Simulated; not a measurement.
# CH2BClS: one molecule under many settings

Aim: run CH2BClS under a spread of inputs, and see what each costs and gives.

Method: the settings change from run to run; program: unnamed code, Gaussian basis.

**1. The molecule**

The structure was relaxed beforehand with PBE0-D4 in a triple-zeta def2 set.

SMILES `ClB1CS1`, 6 atoms, charge 0, spin multiplicity 1.

Atoms are counted from 1 here; the program's logs count them from 0.

Bond lengths: Cl1–B2 1.716 Å, B2–C3 1.525 Å, B2–S4 1.738 Å, C3–S4 1.880 Å, C3–H5 1.086 Å, C3–H6 1.086 Å. Angles: Cl1–B2–C3 146.3°, Cl1–B2–S4 143.7°, C3–B2–S4 70.0°, B2–C3–S4 60.4°, B2–C3–H5 121.3°, B2–C3–H6 121.3°, S4–C3–H5 113.8°, S4–C3–H6 113.8°, H5–C3–H6 113.8°, B2–S4–C3 49.7°.

**2. rPW86-PBE/x2c-TZVPPall**

This run has relativity set to scalar.

in.yaml

```yaml
crystal:
  periodic: [false, false, false]
  atoms:
    - {symbol: Cl, position_ang: [-0.987478, -2.236699, 0.270914]}
    - {symbol: B, position_ang: [-0.518723, -0.625566, -0.088137]}
    - {symbol: C, position_ang: [0.521474, 0.469280, 0.120331]}
    - {symbol: S, position_ang: [-0.980427, 0.806908, -0.958134]}
    - {symbol: H, position_ang: [1.460989, 0.465422, -0.424989]}
    - {symbol: H, position_ang: [0.546366, 1.056654, 1.033813]}
basis:
  gaussian: {orbitals: x2c-TZVPPall}
hamiltonian: {xc: {name: rPW86-PBE}, pseudopotentials: {relativity: scalar}}
output: {forces: true}
```

Started as:

```
$ dft run in.yaml --threads 2 --pin off --events-out ev --progress --plain --max-ram 4352MiB
```

Standard output:

```text
Functional definition: rPW86-PBE
  name "rPW86-PBE"
  cite "Murray, Lee & Langreth, J. Chem. Theory Comput. 5, 2754 (2009) doi:10.1021/ct900365q"
  cite "Perdew, Burke & Ernzerhof, Phys. Rev. Lett. 77, 3865 (1996) doi:10.1103/PhysRevLett.77.3865"
  parent pbe
  exchange = rpw86_x
  correlation = pbe_c
1057 factors; their error is unknown
mean field evaluation 1: about -25187.4716 eV, gradient 7.3e1 eV
mean field evaluation 2: about -25148.9673 eV, gradient 1.3e2 eV
mean field evaluation 4: about -25199.3580 eV, gradient 1.6e1 eV
mean field evaluation 8: about -25200.0106 eV, gradient 1.8e-1 eV
mean field evaluation 16: about -25199.9883 eV, gradient 7.5e-4 eV
mean field -25199.98832204 eV, -926.0824896696 hartree, gradient 1.6e-5 eV, S^2 0.000000; 0 other end points of the search recorded, 0 dependent functions left out
the calculation of the forces begins
reference -25199.98841663 eV, -926.0824931456 hartree; 23, 23 occupied and 151, 151 virtual orbitals, 1057 factors
Total energy: -25199.98841663 eV, -926.0824931456 hartree
Relativity: scalar
Atom 0 at    -0.987478    -2.236699     0.270914 Å, force    -0.101046    -0.354902     0.080462 eV/Å
Atom 1 at    -0.518723    -0.625566    -0.088137 Å, force     0.066696    -0.008630     0.045419 eV/Å
Atom 2 at     0.521474     0.469280     0.120331 Å, force     0.343864    -0.049405     0.235589 eV/Å
Atom 3 at    -0.980427     0.806908    -0.958134 Å, force    -0.457365     0.329894    -0.420506 eV/Å
Atom 4 at     1.460989     0.465422    -0.424989 Å, force     0.105937     0.020871    -0.021558 eV/Å
Atom 5 at     0.546366     1.056654     1.033813 Å, force     0.041914     0.062172     0.080593 eV/Å
Dipole moment:     0.182546     0.060695     0.089852 e Å
```

It took 4.5 s on 2 threads of Intel Xeon Platinum 8375C at 2.90GHz, shared host.

Largest force 0.703 eV/Å, dipole 1.02 D.

**3. wB97X/def2-mTZVPP**

This run has high accuracy.

in.yaml, as its differences from that of step 2:

```diff
@@ -10,4 +10,4 @@
 basis:
-  gaussian: {orbitals: x2c-TZVPPall}
-hamiltonian: {xc: {name: rPW86-PBE}, pseudopotentials: {relativity: scalar}}
-output: {forces: true}
+  gaussian: {orbitals: def2-mTZVPP}
+hamiltonian: {xc: {name: wB97X}}
+accuracy: high
```

Same command.

Standard output (excerpt; [...] marks lines left out):

```text
Functional definition: wB97X
  name "wB97X"
  cite "Chai & Head-Gordon, J. Chem. Phys. 128, 084106 (2008) doi:10.1063/1.2834918"
  cite "Becke, J. Chem. Phys. 107, 8554 (1997) doi:10.1063/1.475007"
[...]
  # The coefficients of nought are those of the uniform gas.
[...]
      + exact_x_lr(omega)
[...]
      + integral(e_c_pw_opposite_spin*poly(b97_u_opposite, 1, cos1, cos2, cos3, cos4))
2004 factors; integrals over basis functions are off by at most 4.0e-9 eV
367 factors; integrals over basis functions are off by at most 1.6e-9 eV
[...]
mean field -25105.20741535 eV, -922.5993555933 hartree, gradient 1.4e-8 eV, S^2 0.000000; 0 other end points of the search recorded, 0 dependent functions left out
reference -25105.20741275 eV, -922.5993554979 hartree; 23, 23 occupied and 79, 79 virtual orbitals, 2004 factors
Total energy: -25105.20741275 eV, -922.5993554979 hartree
```

Wall time 12 s (2 threads of Intel Xeon Platinum 8375C at 2.90GHz, shared host); peak memory 0.57 GiB.

**4. CAM-B3LYP/cc-pVTZ-DK**

This run has charge -1, multiplicity 2, a point charge of 1.00 e beside it, D4 dispersion.

in.yaml, as its differences from that of step 3:

```diff
@@ -10,4 +10,6 @@
 basis:
-  gaussian: {orbitals: def2-mTZVPP}
-hamiltonian: {xc: {name: wB97X}}
-accuracy: high
+  gaussian: {orbitals: cc-pVTZ-DK, point_charges: [{charge: 1.00, position_ang: [5.863, -0.428, 0.917]}]}
+total_charge: -1
+magnetization: {spin_polarized: true, initial_magnetization: 1}
+hamiltonian: {xc: {name: CAM-B3LYP}, dispersion: d4}
+output: {forces: true}
```

Launched as before.

Standard output (excerpt; [...] marks lines left out):

```text
Functional definition: CAM-B3LYP
  name "CAM-B3LYP"
  cite "Yanai, Tew & Handy, Chem. Phys. Lett. 393, 51 (2004) doi:10.1016/j.cplett.2004.06.011"
  cite "Iikura, Tsuneda, Yanai & Hirao, J. Chem. Phys. 115, 3540 (2001) doi:10.1063/1.1383587"
  cite "Becke, Phys. Rev. A 38, 3098 (1988) doi:10.1103/PhysRevA.38.3098"
  cite "Lee, Yang & Parr, Phys. Rev. B 37, 785 (1988) doi:10.1103/PhysRevB.37.785"
  cite "Vosko, Wilk & Nusair, Can. J. Phys. 58, 1200 (1980) doi:10.1139/p80-159"
[...]
  # Exact exchange under (alpha + beta erf(omega r))/r, Becke's under what is left of 1/r.
[...]
1074 factors; their error is unknown
222 factors; integrals over basis functions are off by at most 1.6e-5 eV
[...]
mean field -25176.22386049 eV, -925.2091618156 hartree, gradient 1.2e-5 eV, S^2 0.755057; 2 other end points of the search recorded, 0 dependent functions left out
[...]
reference -25176.22397249 eV, -925.2091659316 hartree; 24, 23 occupied and 132, 133 virtual orbitals, 1074 factors
Total energy: -25176.36789534 eV, -925.2144549988 hartree
Relativity: scalar
Atom 0 at    -0.987478    -2.236699     0.270914 Å, force    -0.491816    -1.856914     0.413585 eV/Å
Atom 1 at    -0.518723    -0.625566    -0.088137 Å, force     1.006368    -0.094385     0.653750 eV/Å
Atom 2 at     0.521474     0.469280     0.120331 Å, force    -0.518802    -0.616871     0.141301 eV/Å
Atom 3 at    -0.980427     0.806908    -0.958134 Å, force    -0.222622     1.847334    -0.938962 eV/Å
Atom 4 at     1.460989     0.465422    -0.424989 Å, force     0.449773     0.328347    -0.242788 eV/Å
Atom 5 at     0.546366     1.056654     1.033813 Å, force     0.106792     0.379931     0.035462 eV/Å
Dipole moment:    -0.149877    -0.176504     0.075688 e Å
```

Run time: 8.5 s. Hardware: 2 threads of Intel Xeon Platinum 8375C at 2.90GHz, shared host; peak memory 0.5 GiB.

Largest force 2.084 eV/Å, ⟨S²⟩ 0.755.

**5. r2SCAN50/def2-TZVPD**

Set apart from the defaults: a point charge of -1.00 e beside it.

in.yaml, as its differences from that of step 4:

```diff
@@ -10,6 +10,4 @@
 basis:
-  gaussian: {orbitals: cc-pVTZ-DK, point_charges: [{charge: 1.00, position_ang: [5.863, -0.428, 0.917]}]}
-total_charge: -1
-magnetization: {spin_polarized: true, initial_magnetization: 1}
-hamiltonian: {xc: {name: CAM-B3LYP}, dispersion: d4}
+  gaussian: {orbitals: def2-TZVPD, point_charges: [{charge: -1.00, position_ang: [5.458, -0.688, -0.593]}]}
+hamiltonian: {xc: {name: r2SCAN50}}
 output: {forces: true}
```

Same command.

Standard output (excerpt; [...] marks lines left out):

```text
Functional definition: r2SCAN50
  name "r2SCAN50"
  cite "Bursch, Neugebauer, Ehlert & Grimme, J. Chem. Phys. 156, 134105 (2022) doi:10.1063/5.0086040"
  cite "Furness, Kaplan, Ning, Perdew & Sun, J. Phys. Chem. Lett. 11, 8208 (2020) doi:10.1021/acs.jpclett.0c02405"
  cite "Furness, Kaplan, Ning, Perdew & Sun, J. Phys. Chem. Lett. 11, 9248 (2020) doi:10.1021/acs.jpclett.0c03077"
  parent r2scan
[...]
1211 factors; their error is unknown
[...]
mean field -25103.13409456 eV, -922.5231624598 hartree, gradient 3.1e-5 eV, S^2 0.000000; 0 other end points of the search recorded, 0 dependent functions left out
[...]
reference -25103.13410908 eV, -922.5231629932 hartree; 23, 23 occupied and 161, 161 virtual orbitals, 1211 factors
Total energy: -25103.13410908 eV, -922.5231629932 hartree
Atom 0 at    -0.987478    -2.236699     0.270914 Å, force    -0.008157     0.107512    -0.020633 eV/Å
Atom 1 at    -0.518723    -0.625566    -0.088137 Å, force     0.275873     0.327095    -0.022154 eV/Å
Atom 2 at     0.521474     0.469280     0.120331 Å, force    -0.010816    -0.060166    -0.019722 eV/Å
Atom 3 at    -0.980427     0.806908    -0.958134 Å, force     0.105495    -0.158036     0.178110 eV/Å
Atom 4 at     1.460989     0.465422    -0.424989 Å, force    -0.238765    -0.060959     0.166591 eV/Å
Atom 5 at     0.546366     1.056654     1.033813 Å, force    -0.045144    -0.185405    -0.289577 eV/Å
Dipole moment:     0.439277     0.058904     0.123614 e Å
```

It took 4.8 s on 2 threads of Intel Xeon Platinum 8375C at 2.90GHz, shared host; peak memory 0.48 GiB.

Largest force 0.428 eV/Å, dipole 2.21 D.

**6. B3LYP5/def2-SVP**

Options: charge +1, multiplicity 2, coordinates scaled by 1.05, the search for lower states set to off.

in.yaml

```yaml
crystal:
  periodic: [false, false, false]
  atoms:
    - {symbol: Cl, position_ang: [-1.036852, -2.348534, 0.284460]}
    - {symbol: B, position_ang: [-0.544659, -0.656844, -0.092543]}
    - {symbol: C, position_ang: [0.547547, 0.492744, 0.126348]}
    - {symbol: S, position_ang: [-1.029448, 0.847254, -1.006041]}
    - {symbol: H, position_ang: [1.534038, 0.488693, -0.446238]}
    - {symbol: H, position_ang: [0.573684, 1.109487, 1.085504]}
basis:
  gaussian: {orbitals: def2-SVP}
total_charge: 1
magnetization: {spin_polarized: true, initial_magnetization: 1}
hamiltonian: {xc: {name: B3LYP5}}
scf: {lower_state_search: off}
output: {forces: true}
```

Same command.

Standard output (excerpt; [...] marks lines left out):

```text
Functional definition: B3LYP5
  name "B3LYP5"
  cite "Stephens, Devlin, Chabalowski & Frisch, J. Phys. Chem. 98, 11623 (1994) doi:10.1021/j100096a001"
  cite "Becke, Phys. Rev. A 38, 3098 (1988) doi:10.1103/PhysRevA.38.3098"
  cite "Lee, Yang & Parr, Phys. Rev. B 37, 785 (1988) doi:10.1103/PhysRevB.37.785"
  cite "Vosko, Wilk & Nusair, Can. J. Phys. 58, 1200 (1980) doi:10.1139/p80-159"
[...]
712 factors; integrals over basis functions are off by at most 1.0e-3 eV
[...]
mean field -25082.48758912 eV, -921.7644173793 hartree, gradient 7.4e-6 eV, S^2 0.755264; 0 other end points of the search recorded, 0 dependent functions left out
[...]
reference -25082.48778357 eV, -921.7644245253 hartree; 23, 22 occupied and 51, 52 virtual orbitals, 712 factors
Total energy: -25082.48778357 eV, -921.7644245253 hartree
Atom 0 at    -1.036852    -2.348534     0.284460 Å, force     0.597493     2.663211    -0.704725 eV/Å
Atom 1 at    -0.544659    -0.656844    -0.092543 Å, force     1.316382    -1.891323     1.591802 eV/Å
Atom 2 at     0.547547     0.492744     0.126348 Å, force    -1.140420    -1.340480    -0.171674 eV/Å
Atom 3 at    -1.029448     0.847254    -1.006041 Å, force     0.384180     0.750429    -0.063242 eV/Å
Atom 4 at     1.534038     0.488693    -0.446238 Å, force    -1.010857     0.188340     0.363020 eV/Å
Atom 5 at     0.573684     1.109487     1.085504 Å, force    -0.146779    -0.370177    -1.015181 eV/Å
Dipole moment:     0.319979     0.661584    -0.067514 e Å
Checks for a lower state left out: stability, starts, cluster_reference, orbital_swaps, neighbouring_geometries, increment
```

Wall time 1.6 s (2 threads of Intel Xeon Platinum 8375C at 2.90GHz, shared host).

Largest force 2.819 eV/Å, ⟨S²⟩ 0.755.

**7. r2SCAN0/ANO-RCC-VTZP**

Set apart from the defaults: charge +1, multiplicity 2, D4 dispersion.

in.yaml

```yaml
crystal:
  periodic: [false, false, false]
  atoms:
    - {symbol: Cl, position_ang: [-0.987478, -2.236699, 0.270914]}
    - {symbol: B, position_ang: [-0.518723, -0.625566, -0.088137]}
    - {symbol: C, position_ang: [0.521474, 0.469280, 0.120331]}
    - {symbol: S, position_ang: [-0.980427, 0.806908, -0.958134]}
    - {symbol: H, position_ang: [1.460989, 0.465422, -0.424989]}
    - {symbol: H, position_ang: [0.546366, 1.056654, 1.033813]}
basis:
  gaussian: {orbitals: ANO-RCC-VTZP}
total_charge: 1
magnetization: {spin_polarized: true, initial_magnetization: 1}
hamiltonian: {xc: {name: r2SCAN0}, dispersion: d4}
```

Same command.

Standard output (excerpt; [...] marks lines left out):

```text
Functional definition: r2SCAN0
  name "r2SCAN0"
  cite "Bursch, Neugebauer, Ehlert & Grimme, J. Chem. Phys. 156, 134105 (2022) doi:10.1063/5.0086040"
  cite "Furness, Kaplan, Ning, Perdew & Sun, J. Phys. Chem. Lett. 11, 8208 (2020) doi:10.1021/acs.jpclett.0c02405"
  cite "Furness, Kaplan, Ning, Perdew & Sun, J. Phys. Chem. Lett. 11, 9248 (2020) doi:10.1021/acs.jpclett.0c03077"
  parent r2scan
[...]
1329 factors; their error is unknown
[...]
mean field -25162.62474782 eV, -924.7094036427 hartree, gradient 4.3e-6 eV, S^2 0.760172; 2 other end points of the search recorded, 0 dependent functions left out
reference -25162.62476075 eV, -924.7094041179 hartree; 23, 22 occupied and 133, 134 virtual orbitals, 1329 factors
Total energy: -25162.65903372 eV, -924.7106636264 hartree
Relativity: scalar
```

Run time: 14 s. Hardware: 2 threads of Intel Xeon Platinum 8375C at 2.90GHz, shared host; peak memory 0.59 GiB.

⟨S²⟩ 0.760.

**8. B2GP-PLYP/aug-cc-pVTZ**

in.yaml, as its differences from that of step 7:

```diff
@@ -10,5 +10,3 @@
 basis:
-  gaussian: {orbitals: ANO-RCC-VTZP}
-total_charge: 1
-magnetization: {spin_polarized: true, initial_magnetization: 1}
-hamiltonian: {xc: {name: r2SCAN0}, dispersion: d4}
+  gaussian: {orbitals: aug-cc-pVTZ}
+hamiltonian: {xc: {name: B2GP-PLYP}}
```

Launched as before.

Standard output (excerpt; [...] marks lines left out):

```text
Functional definition: B2GP-PLYP
  name "B2GP-PLYP"
  cite "Karton, Tarnopolsky, Lamère, Schatz & Martin, J. Phys. Chem. A 112, 12868 (2008) doi:10.1021/jp801805p"
  cite "Becke, Phys. Rev. A 38, 3098 (1988) doi:10.1103/PhysRevA.38.3098"
  cite "Lee, Yang & Parr, Phys. Rev. B 37, 785 (1988) doi:10.1103/PhysRevB.37.785"
[...]
1356 factors; integrals over basis functions are off by at most 8.2e-4 eV
[...]
mean field -25088.01735075 eV, -921.9676323712 hartree, gradient 7.0e-6 eV, S^2 0.000000; 0 other end points of the search recorded, 0 dependent functions left out
12 core orbitals not correlated: weight in the atoms' cores, before any rotation towards them, 1.000 or more for the frozen orbitals, at most 0.000 for the correlated occupied ones
reference -25088.01748090 eV, -921.9676371542 hartree; 11, 11 occupied and 215, 215 virtual orbitals, 1356 factors
second order -19.97202102 eV of doubles, -0.00000000 eV of singles
Total energy: -25095.20740847 eV, -922.2318621188 hartree
```

Wall time 8 s (2 threads of Intel Xeon Platinum 8375C at 2.90GHz, shared host); peak memory 0.68 GiB.

**9. r2SCAN0/6-31G***

This run has multiplicity 3, atoms shaken by 0.15 Å.

in.yaml

```yaml
crystal:
  periodic: [false, false, false]
  atoms:
    - {symbol: Cl, position_ang: [-1.132599, -2.061673, 0.097759]}
    - {symbol: B, position_ang: [-0.514776, -0.531540, -0.320208]}
    - {symbol: C, position_ang: [0.357833, 0.800564, 0.097282]}
    - {symbol: S, position_ang: [-0.980982, 0.970279, -0.892606]}
    - {symbol: H, position_ang: [1.669006, 0.706362, -0.426680]}
    - {symbol: H, position_ang: [0.604093, 0.970493, 1.111215]}
basis:
  gaussian: {orbitals: "6-31G*"}
magnetization: {spin_polarized: true, initial_magnetization: 2}
hamiltonian: {xc: {name: r2SCAN0}}
```

Launched as before.

Standard output (excerpt; [...] marks lines left out):

```text
Functional definition: r2SCAN0
  name "r2SCAN0"
  cite "Bursch, Neugebauer, Ehlert & Grimme, J. Chem. Phys. 156, 134105 (2022) doi:10.1063/5.0086040"
  cite "Furness, Kaplan, Ning, Perdew & Sun, J. Phys. Chem. Lett. 11, 8208 (2020) doi:10.1021/acs.jpclett.0c02405"
  cite "Furness, Kaplan, Ning, Perdew & Sun, J. Phys. Chem. Lett. 11, 9248 (2020) doi:10.1021/acs.jpclett.0c03077"
  parent r2scan
[...]
682 factors; integrals over basis functions are off by at most 8.0e-4 eV
[...]
mean field -25095.30535390 eV, -922.2354615468 hartree, gradient 1.4e-5 eV, S^2 2.011009; 2 other end points of the search recorded, 0 dependent functions left out
reference -25095.30536019 eV, -922.2354617781 hartree; 24, 22 occupied and 48, 50 virtual orbitals, 682 factors
Total energy: -25095.30536019 eV, -922.2354617781 hartree
```

It took 4.1 s on 2 threads of Intel Xeon Platinum 8375C at 2.90GHz, shared host.

⟨S²⟩ 2.011.

**10. wB97M-V/def2-SVP**

in.yaml

```yaml
crystal:
  periodic: [false, false, false]
  atoms:
    - {symbol: Cl, position_ang: [-0.987478, -2.236699, 0.270914]}
    - {symbol: B, position_ang: [-0.518723, -0.625566, -0.088137]}
    - {symbol: C, position_ang: [0.521474, 0.469280, 0.120331]}
    - {symbol: S, position_ang: [-0.980427, 0.806908, -0.958134]}
    - {symbol: H, position_ang: [1.460989, 0.465422, -0.424989]}
    - {symbol: H, position_ang: [0.546366, 1.056654, 1.033813]}
basis:
  gaussian: {orbitals: def2-SVP}
hamiltonian: {xc: {name: wB97M-V}}
```

Same command.

Standard output (excerpt; [...] marks lines left out):

```text
Functional definition: wB97M-V
  name "wB97M-V"
  cite "Mardirossian & Head-Gordon, J. Chem. Phys. 144, 214110 (2016) doi:10.1063/1.4952647"
  cite "Becke, J. Chem. Phys. 107, 8554 (1997) doi:10.1063/1.475007"
  cite "Vydrov & Van Voorhis, J. Chem. Phys. 133, 244103 (2010) doi:10.1063/1.3521275"
  # Of w^i u^j: cxij and so on, Table III.
[...]
  gx(w, u) = 1 - cx + cx01*u + cx10*w
  gss(w, u) = css00 + css04*u^4 + css10*w + css20*w^2 + css43*w^4*u^3
  gos(w, u) = cos00 + cos10*w + (cos20 + cos21*u)*w^2 + (cos60 + cos61*u)*w^6
[...]
      + integral(e_c_pw_mod_opposite_spin*gos(b97_w_opposite, b97_u_opposite)) + vv10(b, c)
712 factors; integrals over basis functions are off by at most 1.0e-3 eV
202 factors; integrals over basis functions are off by at most 1.1e-5 eV
[...]
mean field -25094.43639941 eV, -922.2035280585 hartree, gradient 2.5e-5 eV, S^2 0.000000; 0 other end points of the search recorded, 0 dependent functions left out
reference -25094.43643022 eV, -922.2035291908 hartree; 23, 23 occupied and 51, 51 virtual orbitals, 712 factors
Total energy: -25094.43643022 eV, -922.2035291908 hartree
```

Run time: 3 s. Hardware: 2 threads of Intel Xeon Platinum 8375C at 2.90GHz, shared host.

**11. All runs side by side**

```tsv
level	charge	multiplicity	geometry	functions	energy (eV)	time
rPW86-PBE/x2c-TZVPPall	0	1	relaxed	174	-25199.988	4.5 s
wB97X/def2-mTZVPP	0	1	relaxed	102	-25105.207	12 s
CAM-B3LYP/cc-pVTZ-DK	-1	2	relaxed, point charge	156	-25176.368	8.5 s
r2SCAN50/def2-TZVPD	0	1	relaxed, point charge	184	-25103.134	4.8 s
B3LYP5/def2-SVP	1	2	scaled	74	-25082.488	1.6 s
r2SCAN0/ANO-RCC-VTZP	1	2	relaxed	156	-25162.659	14 s
B2GP-PLYP/aug-cc-pVTZ	0	1	relaxed	238	-25095.207	8 s
r2SCAN0/6-31G*	0	3	shaken	72	-25095.305	4.1 s
wB97M-V/def2-SVP	0	1	relaxed	74	-25094.436	3 s
```

**12. What came out**

| quantity | value |
| --- | --- |
| runs | 9 |
| quickest | B3LYP5/def2-SVP, 1.6 s |
| slowest | r2SCAN0/ANO-RCC-VTZP, 14 s |
| spread of total energies, same state and geometry | 105.6 eV |

Run time spans a factor of 8, from B3LYP5/def2-SVP to r2SCAN0/ANO-RCC-VTZP. The jobs differ in tasks and options as well as level. Total energies at one charge and spin differ by 106 eV between levels, so only differences within one level mean anything. Some of these runs are scalar-relativistic and others not, which shifts the totals of all-electron atoms past neon by eV; core potentials, where a basis has them, take the core out of the total altogether. At the PBE0-D4/def2-TZVP geometry and in the same state, runs without warnings or point charges leave forces up to 0.70 eV/Å (rPW86-PBE/x2c-TZVPPall).
